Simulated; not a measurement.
# C12H12: one molecule under many settings, part 2 of 2

Gaussian basis; the settings change from run to run. Earlier steps stand in the parts before.

**8. revPBE0/pcseg-2**

Options: coordinates scaled by 1.12, D3(BJ) dispersion, high accuracy, the search for lower states set to off.

in.yaml reads:

```yaml
crystal:
  periodic: [false, false, false]
  atoms:
    - {symbol: C, position_ang: [0.170227, -2.277058, -1.681356]}
    - {symbol: C, position_ang: [-0.427668, -1.467809, -0.331473]}
    - {symbol: C, position_ang: [-1.410591, -2.260478, 0.551044]}
    - {symbol: C, position_ang: [-2.061503, -1.667887, 1.849896]}
    - {symbol: C, position_ang: [-1.713287, -0.244816, 2.271148]}
    - {symbol: C, position_ang: [-0.712360, 0.626989, 1.413384]}
    - {symbol: C, position_ang: [-0.389125, 2.095304, 1.900444]}
    - {symbol: C, position_ang: [0.568393, 2.982070, 1.112632]}
    - {symbol: C, position_ang: [1.230485, 2.419003, -0.193678]}
    - {symbol: C, position_ang: [0.960602, 0.998740, -0.725951]}
    - {symbol: C, position_ang: [1.759346, 0.578707, -2.147262]}
    - {symbol: C, position_ang: [-0.040932, 0.036035, 0.081258]}
    - {symbol: H, position_ang: [1.385054, -2.403770, -1.650233]}
    - {symbol: H, position_ang: [-0.311430, -3.398672, -1.723863]}
    - {symbol: H, position_ang: [-0.114611, -1.718268, -2.729467]}
    - {symbol: H, position_ang: [-1.691522, -3.396211, 0.223375]}
    - {symbol: H, position_ang: [-2.829897, -2.342219, 2.504495]}
    - {symbol: H, position_ang: [-2.195625, 0.248165, 3.271149]}
    - {symbol: H, position_ang: [-0.922394, 2.496235, 2.915608]}
    - {symbol: H, position_ang: [0.820784, 4.110586, 1.481961]}
    - {symbol: H, position_ang: [1.990751, 3.132845, -0.817060]}
    - {symbol: H, position_ang: [2.500439, -0.381655, -2.004431]}
    - {symbol: H, position_ang: [0.987331, 0.315661, -3.057002]}
    - {symbol: H, position_ang: [2.447557, 1.518516, -2.514607]}
basis:
  gaussian: {orbitals: pcseg-2}
hamiltonian: {xc: {name: revPBE0}, dispersion: d3bj}
accuracy: high
scf: {lower_state_search: off}
```

On the command line:

```
$ dft run in.yaml --threads 4 --pin off --events-out ev --progress --plain --max-ram 66560MiB --backend cuda --devices 0, --max-vram 37GiB
```

The log of the run (excerpt; [...] marks lines left out):

```text
Functional definition: revPBE0
  name "revPBE0"
  cite "Zhang & Yang, Phys. Rev. Lett. 80, 890 (1998) doi:10.1103/PhysRevLett.80.890"
  cite "Adamo & Barone, J. Chem. Phys. 110, 6158 (1999) doi:10.1063/1.478522"
  cite "Perdew, Burke & Ernzerhof, Phys. Rev. Lett. 77, 3865 (1996) doi:10.1103/PhysRevLett.77.3865"
[...]
10171 factors; integrals over basis functions are off by at most 2.1e-7 eV
[...]
mean field -12629.65883679 eV, -464.1314015619 hartree, gradient 9.0e-8 eV, S^2 0.000000; 0 other end points of the search recorded, 0 dependent functions left out
reference -12629.65884323 eV, -464.1314017986 hartree; 42, 42 occupied and 486, 486 virtual orbitals, 10171 factors
Total energy: -12631.12159362 eV, -464.1851568837 hartree
Checks for a lower state left out: stability, starts, cluster_reference, orbital_swaps, neighbouring_geometries, increment
```

Wall time 16 s (1 × H100 (card shared with other runs) with 4 threads of AMD EPYC 7R13, shared host); peak host memory 2.7 GiB.

**9. B2PLYP/aug-cc-pVTZ**

This run has charge +1, multiplicity 2, atoms shaken by 0.15 Å, finite nuclei, a point charge of 2.00 e beside it.

in.yaml reads:

```yaml
crystal:
  periodic: [false, false, false]
  atoms:
    - {symbol: C, position_ang: [0.292151, -2.310007, -1.593215]}
    - {symbol: C, position_ang: [-0.625976, -1.188993, -0.467675]}
    - {symbol: C, position_ang: [-1.387050, -1.967084, 0.667978]}
    - {symbol: C, position_ang: [-1.850471, -1.563463, 1.926214]}
    - {symbol: C, position_ang: [-1.508193, -0.178950, 2.156263]}
    - {symbol: C, position_ang: [-0.730971, 0.429008, 1.131179]}
    - {symbol: C, position_ang: [-0.124537, 2.113968, 1.531352]}
    - {symbol: C, position_ang: [0.987206, 2.487094, 1.198698]}
    - {symbol: C, position_ang: [1.500780, 2.312211, -0.179968]}
    - {symbol: C, position_ang: [1.053430, 0.785688, -0.597538]}
    - {symbol: C, position_ang: [1.764568, 0.361920, -1.924335]}
    - {symbol: C, position_ang: [-0.243647, 0.156807, -0.112723]}
    - {symbol: H, position_ang: [1.381369, -2.051962, -1.297240]}
    - {symbol: H, position_ang: [-0.286994, -3.064079, -1.468049]}
    - {symbol: H, position_ang: [-0.218343, -1.684830, -2.751573]}
    - {symbol: H, position_ang: [-1.256447, -3.240365, 0.098237]}
    - {symbol: H, position_ang: [-2.545740, -2.113459, 2.248202]}
    - {symbol: H, position_ang: [-1.975158, 0.046399, 3.137911]}
    - {symbol: H, position_ang: [-0.575097, 2.103071, 2.707251]}
    - {symbol: H, position_ang: [0.738884, 3.773744, 1.227095]}
    - {symbol: H, position_ang: [1.714117, 2.657647, -0.479501]}
    - {symbol: H, position_ang: [2.191515, -0.262027, -1.693208]}
    - {symbol: H, position_ang: [0.749530, 0.436351, -2.653387]}
    - {symbol: H, position_ang: [2.077785, 1.177346, -2.428004]}
basis:
  gaussian: {orbitals: aug-cc-pVTZ, nuclear_model: gaussian, point_charges: [{charge: 2.00, position_ang: [5.977, 0.886, 0.400]}]}
total_charge: 1
magnetization: {spin_polarized: true, initial_magnetization: 1}
hamiltonian: {xc: {name: B2PLYP}}
output: {forces: true}
```

The command is unchanged.

The log of the run (excerpt; [...] marks lines left out):

```text
Functional definition: B2PLYP
  name "B2PLYP"
  cite "Grimme, J. Chem. Phys. 124, 034108 (2006) doi:10.1063/1.2148954"
  cite "Becke, Phys. Rev. A 38, 3098 (1988) doi:10.1103/PhysRevA.38.3098"
  cite "Lee, Yang & Parr, Phys. Rev. B 37, 785 (1988) doi:10.1103/PhysRevB.37.785"
[...]
4771 factors; integrals over basis functions are off by at most 7.9e-4 eV
[...]
a density is far from that of the atoms, so the factors are made again for it
5065 factors; integrals over basis functions are off by at most 8.0e-4 eV
[...]
mean field -12564.55972305 eV, -461.7390532577 hartree, gradient 2.0e-6 eV, S^2 1.779519; 10 other end points of the search recorded, 0 dependent functions left out
12 core orbitals not correlated: weight in the atoms' cores, before any rotation towards them, 1.000 or more for the frozen orbitals, at most 0.000 for the correlated occupied ones
[...]
Atom 14 at    -0.218343    -1.684830    -2.751573 Å, force     2.194389    -2.152230     3.322643 eV/Å
Atom 15 at    -1.256447    -3.240365     0.098237 Å, force    -1.585559     3.777553     2.746449 eV/Å
Atom 16 at    -2.545740    -2.113459     2.248202 Å, force    -4.930462    -4.191041     4.142755 eV/Å
Atom 17 at    -1.975158     0.046399     3.137911 Å, force     0.843041     1.714983    -0.794577 eV/Å
Atom 18 at    -0.575097     2.103071     2.707251 Å, force     1.036759     1.464742    -3.486495 eV/Å
Atom 19 at     0.738884     3.773744     1.227095 Å, force     1.601074    -2.695258     1.173161 eV/Å
Atom 20 at     1.714117     2.657647    -0.479501 Å, force    68.901345   108.828394   -95.200144 eV/Å
Atom 21 at     2.191515    -0.262027    -1.693208 Å, force    14.000246   -20.656712     5.435035 eV/Å
Atom 22 at     0.749530     0.436351    -2.653387 Å, force     2.351394    -2.043581     1.506707 eV/Å
Atom 23 at     2.077785     1.177346    -2.428004 Å, force     2.922095     2.575163    -0.652893 eV/Å
Dipole moment:    -5.507474    -0.777385     0.172762 e Å
```

It took 4 min on 1 × H100 (card shared with other runs) with 4 threads of AMD EPYC 7R13, shared host; peak host memory 16 GiB.

Largest force 167.974 eV/Å, ⟨S²⟩ 1.780. The spin excess of 1.03 shows a contaminated determinant.

**10. BLYP/def2-TZVP**

Options: atoms shaken by 0.03 Å, D4 dispersion.

in.yaml reads:

```yaml
crystal:
  periodic: [false, false, false]
  atoms:
    - {symbol: C, position_ang: [0.150066, -2.042606, -1.466844]}
    - {symbol: C, position_ang: [-0.391969, -1.333029, -0.289698]}
    - {symbol: C, position_ang: [-1.208325, -1.969212, 0.471652]}
    - {symbol: C, position_ang: [-1.833628, -1.470601, 1.642496]}
    - {symbol: C, position_ang: [-1.572052, -0.217235, 2.012456]}
    - {symbol: C, position_ang: [-0.667614, 0.570894, 1.219405]}
    - {symbol: C, position_ang: [-0.339199, 1.903939, 1.689709]}
    - {symbol: C, position_ang: [0.509990, 2.676466, 0.962259]}
    - {symbol: C, position_ang: [1.095390, 2.146171, -0.204386]}
    - {symbol: C, position_ang: [0.914841, 0.925946, -0.621822]}
    - {symbol: C, position_ang: [1.614950, 0.547342, -1.914103]}
    - {symbol: C, position_ang: [-0.032198, 0.036392, 0.083353]}
    - {symbol: H, position_ang: [1.266549, -2.125990, -1.473345]}
    - {symbol: H, position_ang: [-0.260241, -3.065617, -1.504604]}
    - {symbol: H, position_ang: [-0.119913, -1.527292, -2.432328]}
    - {symbol: H, position_ang: [-1.510544, -3.019994, 0.185486]}
    - {symbol: H, position_ang: [-2.536425, -2.076726, 2.224227]}
    - {symbol: H, position_ang: [-1.969710, 0.243629, 2.907291]}
    - {symbol: H, position_ang: [-0.811835, 2.233879, 2.616111]}
    - {symbol: H, position_ang: [0.742135, 3.653877, 1.354108]}
    - {symbol: H, position_ang: [1.717682, 2.775211, -0.749253]}
    - {symbol: H, position_ang: [2.299932, -0.345713, -1.781514]}
    - {symbol: H, position_ang: [0.931969, 0.247288, -2.757580]}
    - {symbol: H, position_ang: [2.200049, 1.377485, -2.221525]}
basis:
  gaussian: {orbitals: def2-TZVP}
hamiltonian: {xc: {name: BLYP}, dispersion: d4}
output: {forces: true}
```

The command is unchanged.

The log of the run (excerpt; [...] marks lines left out):

```text
Functional definition: BLYP
  name "BLYP"
  cite "Becke, Phys. Rev. A 38, 3098 (1988) doi:10.1103/PhysRevA.38.3098"
  cite "Lee, Yang & Parr, Phys. Rev. B 37, 785 (1988) doi:10.1103/PhysRevB.37.785"
[...]
2688 factors; their error is unknown
[...]
mean field -12637.63970672 eV, -464.4246931222 hartree, gradient 5.6e-5 eV, S^2 0.000000; 0 other end points of the search recorded, 0 dependent functions left out
[...]
reference -12637.64022116 eV, -464.4247120273 hartree; 42, 42 occupied and 402, 402 virtual orbitals, 2688 factors
Total energy: -12639.41547011 eV, -464.4899512231 hartree
Atom 0 at     0.150066    -2.042606    -1.466844 Å, force     0.804016    -0.248411    -1.744052 eV/Å
Atom 1 at    -0.391969    -1.333029    -0.289698 Å, force     3.344275     3.394305    -2.092335 eV/Å
Atom 2 at    -1.208325    -1.969212     0.471652 Å, force    -4.219209    -4.404625     2.748472 eV/Å
[...]
Atom 14 at    -0.119913    -1.527292    -2.432328 Å, force     0.163281    -0.470495     0.682163 eV/Å
Atom 15 at    -1.510544    -3.019994     0.185486 Å, force     0.365604     0.933740     0.264101 eV/Å
Atom 16 at    -2.536425    -2.076726     2.224227 Å, force     0.216433    -0.093010    -0.223207 eV/Å
Atom 17 at    -1.969710     0.243629     2.907291 Å, force    -0.238958     0.017791     0.184378 eV/Å
Atom 18 at    -0.811835     2.233879     2.616111 Å, force     0.084524     0.125308    -0.090626 eV/Å
Atom 19 at     0.742135     3.653877     1.354108 Å, force     0.255930     0.460060    -0.237281 eV/Å
Atom 20 at     1.717682     2.775211    -0.749253 Å, force     1.230209     1.209096    -0.991860 eV/Å
Atom 21 at     2.299932    -0.345713    -1.781514 Å, force    -0.479096     0.877879    -0.081791 eV/Å
Atom 22 at     0.931969     0.247288    -2.757580 Å, force     0.379537     0.418745     0.712273 eV/Å
Atom 23 at     2.200049     1.377485    -2.221525 Å, force     0.701791     0.801508    -0.517183 eV/Å
Dipole moment:     0.051551    -0.031984    -0.084427 e Å
```

Run time: 5.5 s. Hardware: 1 × H100 (card shared with other runs) with 4 threads of AMD EPYC 7R13, shared host.

Largest force 6.690 eV/Å, dipole 0.50 D.

**11. All runs side by side**

| level | charge | multiplicity | geometry | functions | energy (eV) | time |
| --- | --- | --- | --- | --- | --- | --- |
| wPBEh/cc-pVTZ | 0 | 3 | relaxed | 528 | -12626.924 | 24 s |
| BLYP/def2-SVP | 0 | 3 | shaken | 228 | -12599.025 | 4 s |
| LC-wPBE/cc-pVTZ-DK | 0 | 1 | shaken | 528 | -12639.262 | 9.5 s |
| PBE-QIDH/def2-mTZVP | 1 | 2 | relaxed | 264 | -12615.069 | 100 s |
| revPBE0/STO-3G | 0 | 3 | shaken | 72 | -12470.572 | 3.6 s |
| r2SCANh/cc-pVTZ | 0 | 1 | shaken | 528 | -12630.083 | 37 s |
| revPBE0/pcseg-2 | 0 | 1 | scaled | 528 | -12631.122 | 16 s |
| B2PLYP/aug-cc-pVTZ | 1 | 2 | shaken, point charge | 828 | -12581.890 | 4 min |
| BLYP/def2-TZVP | 0 | 1 | shaken | 444 | -12639.415 | 5.5 s |

**12. Summary of results**

What follows sums up all 2 parts.

| quantity | value |
| --- | --- |
| runs | 9 |
| quickest | revPBE0/STO-3G, 3.6 s |
| slowest | B2PLYP/aug-cc-pVTZ, 4 min |

In words: The runs differ in state or geometry as well as level, so their energies can't be set against each other. B2PLYP/aug-cc-pVTZ took 66 times as long as revPBE0/STO-3G. The jobs differ in tasks and options as well as level.
